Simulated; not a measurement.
# Al3Ni2(100) (P-3m1 bulk, slab 7 Å thick) with one adsorbed CO2 per surface cell: simulated STM, part 3 of 4

Aim: relax Al3Ni2(100) (P-3m1 bulk, slab 7 Å thick) with one adsorbed CO2 per surface cell, then simulate its STM images at several biases, and see how charge moves on adsorption.

DFT PBE+D3(BJ), scalar-relativistic, plane waves, PAW. Earlier steps stand in the parts before.

## 6. Slab and adsorbate together, for the difference

input.yaml reads:

```yaml
crystal:
  lattice:
    - [3.99419573, 0.0, 0.0]
    - [0.0, 4.880862, 0.0]
    - [0.0, 0.0, 27.6381500602]
  atoms:
    - { symbol: Al, position: [0.5, 0.0, 0.3256368455] }
    - { symbol: Al, position: [0.0, 0.351917, 0.3673554515] }
    - { symbol: Ni, position: [0.0, 0.853428, 0.3673554515] }
    - { symbol: Al, position: [0.50000001, 0.648083, 0.4090740485] }
    - { symbol: Ni, position: [0.50000001, 0.146572, 0.4090740485] }
    - { symbol: Al, position: [2.7438e-05, -0.0042880073, 0.4515849064] }
    - { symbol: Al, position: [0.5003934479, 0.3569305559, 0.4896941163] }
    - { symbol: Ni, position: [0.5000270185, 0.8527743036, 0.4954256224] }
    - { symbol: Al, position: [8.2925e-05, 0.6423904925, 0.5348717427] }
    - { symbol: Ni, position: [0.0014729262, 0.1465666047, 0.5360197907] }
    - { symbol: Al, position: [0.502115128, 0.0878703326, 0.5754875477] }
    - { symbol: O, position: [-0.0934504223, 0.0429426067, 0.7026638053] }
    - { symbol: C, position: [0.0834322891, 0.877522546, 0.6858150328] }
    - { symbol: O, position: [0.2614060798, 0.711537901, 0.6691515558] }
basis:
  ecutwfc: 420.0
  fft_grid_basis: typed
kpoints:
  mp_grid: { grid: [7, 5, 1] }
hamiltonian:
  xc: pbe
  dispersion: d3bj
  pseudopotentials: { kind: paw }
scf:
  occupations: { method: gaussian, width: 0.1 }
output:
  forces: true
  eigenvalues: true
  write_density: true
  volumetric_format: npy
  bader: true
efield:
  axis: 3
  dipole_correction: true
  ramp_width: 0.04
checkpoint:
  read: start.run
  write: ck
  compress: false
  write_wavefunctions: false
  write_every: 100000
```

On the command line:

```
dft run input.yaml --threads 4 --pin off --max-ram 8847MiB --backend cpu --events-out ev --progress --plain --runs-dir out
```

The log of the run:

```text
Warning: checkpoint.read: spin treatment differs: saved collinear, current unpolarized; the saved charge density seeds this run and the saved magnetisation is not carried: this deck is unpolarised; the saved density holds an absolute magnetisation of 2.4e-5 μB; saved orbitals and DFT+U occupations are not carried; the saved PAW projector densities are carried summed over spin
Warning: RAYON_NUM_THREADS=4 ignored (pool sized by the plan → 4); use --threads N
[... 11 set-up lines as earlier in the session ...]
Crystal: 14 atoms, lattice volume = 538.809 Å³
Basis set: ecut = 420 eV, 10573 PW (Γ), exchange–correlation on 54×72×384 points (8 copies of the dense FFT grid, shifted against one another)
Bands: 69, of which v1, the nominal top of the filled ones, is band 55 counted from 1 (54 counted from 0)
[... 2 set-up lines as earlier in the session ...]
k-points: 18 of 35 (time reversal used)
[... 12 set-up lines as earlier in the session ...]
iter 1 solved again at ethr=5.28e-6 eV; its pass at ethr=3.10e-3 eV (dr2=5.75e-3 eV) is discarded
SCF iter   1: F=—  HF=-28511.921224 eV  |F-HF|=—  |Δ(HF+E_count)|=         —  Δρ=2.46e-6  dr2=3.77e-8  ethr=5.28e-6  p=0.035 e·Å  D=1.19e-2 V/Å  ΔV_dip=-0.33 eV  dr2_dipole=5.48e-10  V_vac-E_F(+/−)=3.77/4.10 eV  ⟨swp⟩=3.2  Hψ=9565  notcnv=0
efield: sawtooth ramp at fractional position 0.9800 (handed on by an earlier solve), width 0.0400; the density the first Hamiltonian is built on has a dipole p = 0.035 e·Å; the dipole correction subtracts the counter field D = 1.19e-2 V/Å, which shifts the + side's vacuum level by -0.33 eV against the − side's; the planar-averaged density in the ramp window peaks in size at 4.9e-6 e/Å³
eigensolver tolerance schedule: the retry pair's looser diagonalisation over-reported the residual by 152675.96 of it (diagonalisation noise at an unbounded share of the residual, at the tolerance the schedule requests for it); recorded, not acted on — ethr = c·dr2/N_el stays at c = 1.0e-1
preconditioner: auto → LDOS  [metal: Δε(μ)=0.081 eV  Ē_g=6.673 eV  σ=0.100 eV  W_gap=0.40  n_scr=94 (ndim 8)  ℏωp=13.7 eV  f_vac=0.560  D(μ)=5.25/eV (n_scr^D=16)  β→1.0]
SCF iter   2: F=—  HF=-28511.921346 eV  |F-HF|=—  |Δ(HF+E_count)|=   1.22e-4  Δρ=3.96e-6  dr2=1.02e-7  ethr=3.46e-11  p=0.035 e·Å  D=1.19e-2 V/Å  ΔV_dip=-0.33 eV  dr2_dipole=2.60e-9  V_vac-E_F(+/−)=3.77/4.10 eV  ⟨swp⟩=18.7  Hψ=8323  notcnv=0
SCF iter   3: F=-28511.921346 eV  HF=-28511.921346 eV  |F-HF|=6.31e-9  |Δ(HF+E_count)|=   4.91e-9  Δρ=1.55e-6  dr2=1.34e-8  ethr=3.46e-11  p=0.035 e·Å  D=1.19e-2 V/Å  ΔV_dip=-0.33 eV  dr2_dipole=3.64e-10  V_vac-E_F(+/−)=3.77/4.10 eV  ⟨swp⟩=2.8  Hψ=4313  notcnv=0
SCF 1 converged in 3 iterations: F = -28511.921346 eV  dr2 = 1.34e-8
SCF converged after 3 iterations
Free energy (F): -28511.921346 eV
Harris-Foulkes:  -28511.921346 eV  (|F-HF|=6.31e-9)
Internal energy: -28511.895095 eV  (E = F + TS)
E sigma→0 (E₀):  -28511.908220 eV
Entropy (-TS):   -0.026251 eV (-1.875 meV/atom)
Fermi energy:    0.894000 eV
Dipole field:    D = 0.011898 V/Å  (p = 0.035428 e·Å, saw-weighted, corrected)
Work function:   Φ+ = 3.7735 eV   Φ− = 4.1024 eV
Levels:          The Fermi level and band energies are counted from a zero that moves with the ramp; work functions are not
--- Per-component energies (eV) ---
  E_band       = -2648.621717
  E_kinetic    = 1733.764176
  E_local      = -127780.864533  (includes V_loc(G=0)·N_el)
  E_nonlocal   = 2735.924445
  E_hartree    = 61878.209747
  E_xc         = -809.774720
  E_vxc        = -883.170297  (∫ρ·V_xc dr)
  E_paw        = -10208.867856  (= ΣΔE_a)
  E_vpaw       = -2211.187707  (= ΣTr[D̂ρ^β])
  E_aug_tail   = 0.006913  (compensation charges beyond the density's cutoff)
  E_efield     = 0.000211  (sawtooth field / dipole correction)
  E_vefield    = 0.501234  (∫n·V_field dr)
  E_ewald      = 43942.975591
  E_disp       = -3.269070  (pairwise vdW)
  E_smearing   = -0.026251  (= −TS)
  E_closure    = -0.000000  (closes the sum)
  Σ components = -28511.921346   (vs F -28511.921346, Δ=0.00e0)
--- Forces (eV/Å), atoms counted from 1 ---
  atom   1  Al     0.00101448    -0.71285294     0.30890699
  atom   2  Al    -0.00062988     0.32663487     0.14317192
  atom   3  Ni     0.00073247     0.15404906    -0.38855221
  atom   4  Al     0.00056571     0.04117690     0.00104808
  atom   5  Ni    -0.00085918     0.19502952    -0.06818480
  atom   6  Al    -0.00009990     0.00015914    -0.00028686
  atom   7  Al    -0.00017353     0.00066366    -0.00059366
  atom   8  Ni     0.00075383    -0.00074659     0.00336625
  atom   9  Al     0.00011880     0.00061290    -0.00022043
  atom  10  Ni    -0.00228818     0.00475869     0.00316078
  atom  11  Al     0.00065254    -0.00379655    -0.00102676
  atom  12  O     -0.00298141    -0.00194642     0.00611377
  atom  13  C      0.00358323     0.00234727    -0.01146858
  atom  14  O     -0.00040022    -0.00609279     0.00455042
  max |Σ_I F_I| component: 1.51e-5 eV/Å
--- Band table (eV; the first three rows and the last of 18) ---
  k-point 0: bands = ["-102.6162", "-102.5691", "-102.5119", "-102.4584", "-63.0964", "-63.0126", "-63.0107", "-62.9639", "-62.9603", "-62.9473", "-62.9357", "-62.9140", "-62.9068", "-62.8956", "-62.8714", "-62.7720", "-24.4292", "-23.4003", "-9.2837", "-9.1976", "-8.1240", "-7.9675", "-7.8997", "-7.6920", "-5.6261", "-4.6289", "-4.4231", "-4.1142", "-3.9369", "-3.7835", "-3.5846", "-2.7374", "-2.4716", "-2.1834", "-2.1555", "-2.0417", "-1.9549", "-1.8524", "-1.7458", "-1.7012", "-1.4551", "-1.3229", "-1.2197", "-1.0592", "-0.9958", "-0.9239", "-0.8119", "-0.7738", "-0.5940", "-0.5368", "-0.4964", "-0.4201", "-0.3950", "0.3740", "0.9689", "1.8565", "2.4254", "2.6186", "3.1698", "3.4564", "3.7691", "3.8869", "4.0188", "4.1662", "4.2607", "4.2787", "4.6818", "4.9707", "5.0501"]
  k-point 1: bands = ["-102.6162", "-102.5691", "-102.5119", "-102.4584", "-63.0964", "-63.0127", "-63.0107", "-62.9640", "-62.9604", "-62.9473", "-62.9357", "-62.9140", "-62.9068", "-62.8956", "-62.8715", "-62.7720", "-24.4268", "-23.4026", "-9.1889", "-9.0380", "-8.0951", "-8.0186", "-7.6989", "-7.6865", "-5.5792", "-5.3557", "-4.6034", "-4.4817", "-4.3762", "-3.5839", "-3.1651", "-2.8491", "-2.5138", "-2.4097", "-2.1725", "-2.0775", "-2.0260", "-1.9174", "-1.7105", "-1.6114", "-1.4124", "-1.3656", "-1.2529", "-1.1717", "-1.0739", "-1.0536", "-1.0107", "-0.9066", "-0.7628", "-0.6059", "-0.0373", "-0.0002", "0.4847", "0.9041", "1.2630", "2.0287", "2.4158", "2.8686", "3.2745", "3.7129", "3.8589", "4.0271", "4.1332", "4.1655", "4.2515", "4.3889", "4.3949", "4.8772", "5.0952"]
  k-point 2: bands = ["-102.6162", "-102.5691", "-102.5119", "-102.4584", "-63.0964", "-63.0127", "-63.0108", "-62.9640", "-62.9604", "-62.9473", "-62.9358", "-62.9140", "-62.9068", "-62.8956", "-62.8715", "-62.7720", "-24.4230", "-23.4064", "-9.1635", "-8.3702", "-8.1202", "-8.0594", "-7.7006", "-7.0809", "-6.9183", "-5.6921", "-5.0362", "-4.5705", "-4.3532", "-3.6217", "-3.1972", "-2.6793", "-2.6323", "-2.5732", "-2.2656", "-2.2044", "-2.0843", "-1.9579", "-1.6917", "-1.5350", "-1.4366", "-1.3660", "-1.2625", "-1.1763", "-1.1715", "-1.0244", "-1.0103", "-0.8988", "-0.8380", "-0.6881", "-0.0376", "0.5290", "0.7669", "1.2144", "2.0080", "2.6856", "2.8350", "3.2287", "3.3802", "3.5668", "3.7051", "3.9057", "4.2093", "4.3350", "4.3835", "4.4727", "4.9224", "4.9670", "5.1578"]
  k-point 17: bands = ["-102.6161", "-102.5691", "-102.5120", "-102.4585", "-63.0970", "-63.0135", "-63.0107", "-62.9637", "-62.9560", "-62.9461", "-62.9440", "-62.9100", "-62.9066", "-62.8970", "-62.8715", "-62.7715", "-24.3829", "-23.4320", "-9.2259", "-8.2642", "-7.9758", "-7.9356", "-7.3868", "-6.1021", "-6.0543", "-4.9189", "-4.5016", "-4.3082", "-4.2292", "-4.1446", "-3.5660", "-3.3699", "-3.0211", "-2.6229", "-2.3162", "-2.1685", "-1.8683", "-1.7966", "-1.7104", "-1.6315", "-1.5103", "-1.3983", "-1.3145", "-1.2542", "-1.2180", "-1.0929", "-1.0030", "-0.9823", "-0.9117", "-0.7781", "-0.6442", "-0.4224", "-0.1991", "-0.0605", "0.0926", "1.0516", "1.2447", "1.8831", "2.4894", "2.8879", "3.5860", "3.9360", "4.1073", "4.2453", "4.4403", "4.5342", "4.5899", "4.9329", "5.2080"]
--- Bader charges: 14 sites ---
  site symbol  charge [e]  shift [e]
     0     Al      0.9498     0.0016
     1     Al      1.2892     0.0015
     2     Ni     -2.3384     0.0032
     3     Al      1.5717     0.0006
     4     Ni     -2.4483     0.0012
     5     Al      1.6935     0.0008
     6     Al      1.5532     0.0006
     7     Ni     -2.2363     0.0010
     8     Al      1.3578     0.0017
     9     Ni     -2.5171     0.0017
    10     Al      1.1778     0.0003
    11      O     -1.1240     0.0051
    12      C      2.2184     0.0101
    13      O     -1.1473     0.0050
  estimated error of the sums over rays = 7.0e-4 e
```

It took 59 s on 4 threads of Arm Neoverse V2, shared host; peak memory 1.3 GiB.

This gives work function 3.77 eV (top face), 4.10 eV (bottom face); dipole along +c 0.035 e·Å per cell.

## 7. The slab alone, at its places under the adsorbate

Edit input.yaml of step 6 so:

```diff
@@ -17,5 +17,2 @@
     - { symbol: Al, position: [0.502115128, 0.0878703326, 0.5754875477] }
-    - { symbol: O, position: [-0.0934504223, 0.0429426067, 0.7026638053] }
-    - { symbol: C, position: [0.0834322891, 0.877522546, 0.6858150328] }
-    - { symbol: O, position: [0.2614060798, 0.711537901, 0.6691515558] }
 basis:
@@ -36,3 +33,2 @@
   volumetric_format: npy
-  bader: true
 efield:
@@ -41,7 +37 @@
   ramp_width: 0.04
-checkpoint:
-  read: start.run
-  write: ck
-  compress: false
-  write_wavefunctions: false
-  write_every: 100000
```

On the command line:

```
dft run input.yaml --threads 4 --pin off --max-ram 8847MiB --backend cpu --events-out ev --progress --plain --runs-dir out
```

The log of the run:

```text
Warning: RAYON_NUM_THREADS=4 ignored (pool sized by the plan → 4); use --threads N
[... 9 set-up lines as earlier in the session ...]
Crystal: 11 atoms, lattice volume = 538.809 Å³
Basis set: ecut = 420 eV, 10573 PW (Γ), exchange–correlation on 54×72×384 points (8 copies of the dense FFT grid, shifted against one another)
Bands: 58, of which v1, the nominal top of the filled ones, is band 47 counted from 1 (46 counted from 0)
[... 2 set-up lines as earlier in the session ...]
k-points: 18 of 35 (time reversal used)
[... 5 set-up lines as earlier in the session ...]
Initial density: superposition of atomic densities (neutral atoms: chi_scale 0, normalization atom), corrected by the library's trained network
[... 2 set-up lines as earlier in the session ...]
SCF iter   1: F=—  HF=-27126.853833 eV  |F-HF|=—  |Δ(HF+E_count)|=         —  Δρ=4.57e-3  dr2=1.89e-1  ethr=1.77e-3  p=0.006 e·Å  D=1.98e-3 V/Å  ΔV_dip=-0.05 eV  dr2_dipole=1.49e-6  V_vac-E_F(+/−)=4.07/4.12 eV  ⟨swp⟩=11.6  Hψ=5494  notcnv=0  defer=4
efield: sawtooth ramp at fractional position 0.9306 (placed from the atoms, in the widest stretch of the axis that holds none; the zero of the levels goes with the place), width 0.0400; the density the first Hamiltonian is built on has a dipole p = 0.006 e·Å; the dipole correction subtracts the counter field D = 1.98e-3 V/Å, which shifts the + side's vacuum level by -0.05 eV against the − side's; the planar-averaged density in the ramp window peaks in size at 6.2e-6 e/Å³
preconditioner: auto → LDOS  [metal: Δε(μ)=0.046 eV  Ē_g=5.720 eV  σ=0.100 eV  W_gap=0.25  n_scr=68 (ndim 8)  ℏωp=12.5 eV  f_vac=0.633  D(μ)=4.93/eV (n_scr^D=10)  β→1.0]
SCF iter   2: F=—  HF=-27126.851632 eV  |F-HF|=—  |Δ(HF+E_count)|=   2.20e-3  Δρ=5.70e-3  dr2=1.10e-1  ethr=2.03e-4  p=0.020 e·Å  D=6.82e-3 V/Å  ΔV_dip=-0.19 eV  dr2_dipole=5.14e-4  V_vac-E_F(+/−)=3.88/4.06 eV  ⟨swp⟩=2.1  Hψ=1739  notcnv=0  defer=104
SCF iter   3: F=—  HF=-27126.846154 eV  |F-HF|=—  |Δ(HF+E_count)|=   5.48e-3  Δρ=3.97e-3  dr2=5.68e-2  ethr=1.18e-4  p=0.019 e·Å  D=6.24e-3 V/Å  ΔV_dip=-0.17 eV  dr2_dipole=1.83e-4  V_vac-E_F(+/−)=3.92/4.09 eV  ⟨swp⟩=2.0  Hψ=1589  notcnv=0  defer=104
SCF iter   4: F=—  HF=-27126.840919 eV  |F-HF|=—  |Δ(HF+E_count)|=   5.23e-3  Δρ=1.20e-3  dr2=6.54e-3  ethr=6.11e-5  p=0.018 e·Å  D=6.16e-3 V/Å  ΔV_dip=-0.17 eV  dr2_dipole=5.58e-5  V_vac-E_F(+/−)=3.93/4.10 eV  ⟨swp⟩=2.0  Hψ=1306  notcnv=0  defer=104
SCF iter   5: F=—  HF=-27126.840390 eV  |F-HF|=—  |Δ(HF+E_count)|=   5.29e-4  Δρ=2.68e-4  dr2=3.81e-4  ethr=7.03e-6  p=0.019 e·Å  D=6.49e-3 V/Å  ΔV_dip=-0.18 eV  dr2_dipole=1.67e-5  V_vac-E_F(+/−)=3.92/4.10 eV  ⟨swp⟩=2.2  Hψ=1441  notcnv=0  defer=104
SCF iter   6: F=—  HF=-27126.840401 eV  |F-HF|=—  |Δ(HF+E_count)|=   1.11e-5  Δρ=1.38e-4  dr2=8.87e-5  ethr=4.10e-7  p=0.020 e·Å  D=6.60e-3 V/Å  ΔV_dip=-0.18 eV  dr2_dipole=6.63e-6  V_vac-E_F(+/−)=3.92/4.10 eV  ⟨swp⟩=2.4  Hψ=1722  notcnv=0  defer=104
SCF iter   7: F=—  HF=-27126.840463 eV  |F-HF|=—  |Δ(HF+E_count)|=   6.15e-5  Δρ=5.75e-5  dr2=1.86e-5  ethr=9.54e-8  p=0.020 e·Å  D=6.61e-3 V/Å  ΔV_dip=-0.18 eV  dr2_dipole=1.23e-6  V_vac-E_F(+/−)=3.92/4.10 eV  ⟨swp⟩=2.2  Hψ=1477  notcnv=0  defer=97
SCF iter   8: F=—  HF=-27126.840466 eV  |F-HF|=—  |Δ(HF+E_count)|=   3.68e-6  Δρ=1.27e-5  dr2=1.10e-6  ethr=2.00e-8  p=0.020 e·Å  D=6.64e-3 V/Å  ΔV_dip=-0.18 eV  dr2_dipole=1.27e-7  V_vac-E_F(+/−)=3.92/4.10 eV  ⟨swp⟩=2.3  Hψ=1445  notcnv=0  defer=97
SCF iter   9: F=—  HF=-27126.840468 eV  |F-HF|=—  |Δ(HF+E_count)|=   1.87e-6  Δρ=9.68e-6  dr2=4.09e-7  ethr=1.18e-9  p=0.020 e·Å  D=6.64e-3 V/Å  ΔV_dip=-0.18 eV  dr2_dipole=1.43e-8  V_vac-E_F(+/−)=3.92/4.10 eV  ⟨swp⟩=2.0  Hψ=1459  notcnv=0  defer=97
SCF iter  10: F=-27126.840469 eV  HF=-27126.840469 eV  |F-HF|=1.08e-7  |Δ(HF+E_count)|=   7.01e-7  Δρ=4.62e-6  dr2=9.99e-8  ethr=1.08e-10  p=0.020 e·Å  D=6.65e-3 V/Å  ΔV_dip=-0.18 eV  dr2_dipole=1.98e-9  V_vac-E_F(+/−)=3.92/4.10 eV  ⟨swp⟩=17.4  Hψ=5894  notcnv=0
SCF 1 converged in 10 iterations: F = -27126.840469 eV  dr2 = 9.99e-8
SCF converged after 10 iterations
Free energy (F): -27126.840469 eV
Harris-Foulkes:  -27126.840469 eV  (|F-HF|=1.08e-7)
Internal energy: -27126.814439 eV  (E = F + TS)
E sigma→0 (E₀):  -27126.827454 eV
Entropy (-TS):   -0.026030 eV (-2.366 meV/atom)
Fermi energy:    0.291289 eV
Dipole field:    D = 0.006610 V/Å  (p = 0.019681 e·Å, saw-weighted, corrected)
Work function:   Φ+ = 3.9194 eV   Φ− = 4.1021 eV
Levels:          The Fermi level and band energies are counted from a zero that moves with the ramp; work functions are not
--- Per-component energies (eV) ---
  E_band       = -2524.829418
  E_kinetic    = 1298.967981
  E_local      = -124380.311268  (includes V_loc(G=0)·N_el)
  E_nonlocal   = 2611.143129
  E_hartree    = 60359.608521
  E_xc         = -618.254673
  E_vxc        = -641.110250  (∫ρ·V_xc dr)
  E_paw        = -9793.260315  (= ΣΔE_a)
  E_vpaw       = -2132.759910  (= ΣTr[D̂ρ^β])
  E_aug_tail   = 0.002036  (compensation charges beyond the density's cutoff)
  E_efield     = 0.000065  (sawtooth field / dipole correction)
  E_vefield    = -0.018243  (∫n·V_field dr)
  E_ewald      = 43398.344633
  E_disp       = -3.054548  (pairwise vdW)
  E_smearing   = -0.026030  (= −TS)
  E_closure    = -0.000000  (closes the sum)
  Σ components = -27126.840469   (vs F -27126.840469, Δ=0.00e0)
--- Forces (eV/Å), atoms counted from 1 ---
  atom   1  Al     0.00013555    -0.71019879     0.30708875
  atom   2  Al     0.00000699     0.32767496     0.14096764
  atom   3  Ni     0.00060758     0.15241916    -0.38706591
  atom   4  Al     0.00036577     0.04086521    -0.00181116
  atom   5  Ni     0.00155929     0.19624735    -0.06778885
  atom   6  Al     0.00114107    -0.00167120    -0.00091953
  atom   7  Al     0.00127473     0.00270027    -0.00584212
  atom   8  Ni     0.00930929     0.00057672    -0.01527558
  atom   9  Al     0.00551083    -0.00301783     0.01209134
  atom  10  Ni     0.00242558     0.01680828    -0.03985494
  atom  11  Al    -0.02233793    -0.02240085     0.05849411
  max |Σ_I F_I| component: 8.37e-5 eV/Å
--- Band table (eV; the first three rows and the last of 18) ---
  k-point 0: bands = ["-103.2121", "-103.1717", "-103.1119", "-103.0610", "-63.6937", "-63.6149", "-63.6061", "-63.5662", "-63.5600", "-63.5504", "-63.5322", "-63.5150", "-63.5091", "-63.4985", "-63.4704", "-63.3745", "-9.8817", "-8.5432", "-6.2324", "-4.7244", "-4.5397", "-4.3944", "-4.1885", "-3.3421", "-3.0732", "-2.7892", "-2.7600", "-2.6435", "-2.5561", "-2.4518", "-2.3481", "-2.3017", "-2.0563", "-1.9242", "-1.8205", "-1.6605", "-1.5975", "-1.5249", "-1.4126", "-1.3750", "-1.1967", "-1.1385", "-1.0994", "-1.0214", "-0.9967", "-0.2252", "0.3684", "1.2609", "1.8787", "2.0682", "2.5811", "3.2113", "3.2846", "3.4387", "3.6628", "3.8879", "4.1541", "4.4932"]
  k-point 1: bands = ["-103.2121", "-103.1717", "-103.1119", "-103.0610", "-63.6937", "-63.6149", "-63.6061", "-63.5662", "-63.5601", "-63.5504", "-63.5323", "-63.5150", "-63.5091", "-63.4985", "-63.4704", "-63.3746", "-9.6400", "-8.3075", "-6.1821", "-5.9584", "-5.0667", "-4.1926", "-3.7729", "-3.4527", "-3.1154", "-3.0133", "-2.7794", "-2.6790", "-2.6275", "-2.5176", "-2.3094", "-2.2127", "-2.0125", "-1.9683", "-1.8544", "-1.7734", "-1.6746", "-1.6543", "-1.6116", "-1.5087", "-1.3645", "-1.2066", "-0.6398", "-0.6015", "-0.1191", "0.2977", "0.6629", "1.4279", "1.8329", "2.3373", "2.7122", "3.2903", "3.4490", "3.5623", "3.7394", "3.7830", "4.0040", "4.4988"]
  k-point 2: bands = ["-103.2121", "-103.1717", "-103.1119", "-103.0610", "-63.6937", "-63.6150", "-63.6062", "-63.5662", "-63.5601", "-63.5504", "-63.5323", "-63.5150", "-63.5092", "-63.4985", "-63.4704", "-63.3746", "-8.9674", "-7.6861", "-7.5223", "-6.2934", "-5.6322", "-4.2268", "-3.8141", "-3.2802", "-3.2353", "-3.1749", "-2.8721", "-2.8056", "-2.6860", "-2.5586", "-2.2885", "-2.1368", "-2.0381", "-1.9654", "-1.8639", "-1.7767", "-1.7727", "-1.6259", "-1.6125", "-1.5002", "-1.4401", "-1.2882", "-0.6432", "-0.0772", "0.1659", "0.5949", "1.4091", "2.0642", "2.2335", "2.6168", "2.8210", "2.9675", "3.1111", "3.7139", "3.7869", "4.1507", "4.3687", "4.5187"]
  k-point 17: bands = ["-103.2120", "-103.1716", "-103.1119", "-103.0610", "-63.6943", "-63.6158", "-63.6061", "-63.5661", "-63.5562", "-63.5492", "-63.5408", "-63.5102", "-63.5089", "-63.4999", "-63.4704", "-63.3741", "-7.9904", "-6.7045", "-6.6560", "-5.5169", "-4.9259", "-4.7634", "-4.1801", "-3.9710", "-3.6232", "-3.2253", "-2.9174", "-2.7719", "-2.4697", "-2.3966", "-2.3120", "-2.2326", "-2.1113", "-1.9997", "-1.9102", "-1.8557", "-1.8201", "-1.6936", "-1.6039", "-1.5833", "-1.5130", "-1.3811", "-1.2427", "-1.0234", "-0.7986", "-0.6652", "-0.5026", "0.4478", "0.6207", "1.2646", "1.8987", "2.2951", "2.9946", "3.4308", "3.6426", "3.9366", "4.0191", "4.3988"]
```

It took 18 s on 4 threads of Arm Neoverse V2, shared host; peak memory 1.2 GiB.

From the log: work function 3.92 eV (top face), 4.10 eV (bottom face); dipole along +c 0.020 e·Å per cell.

[end of part 3 of 4]
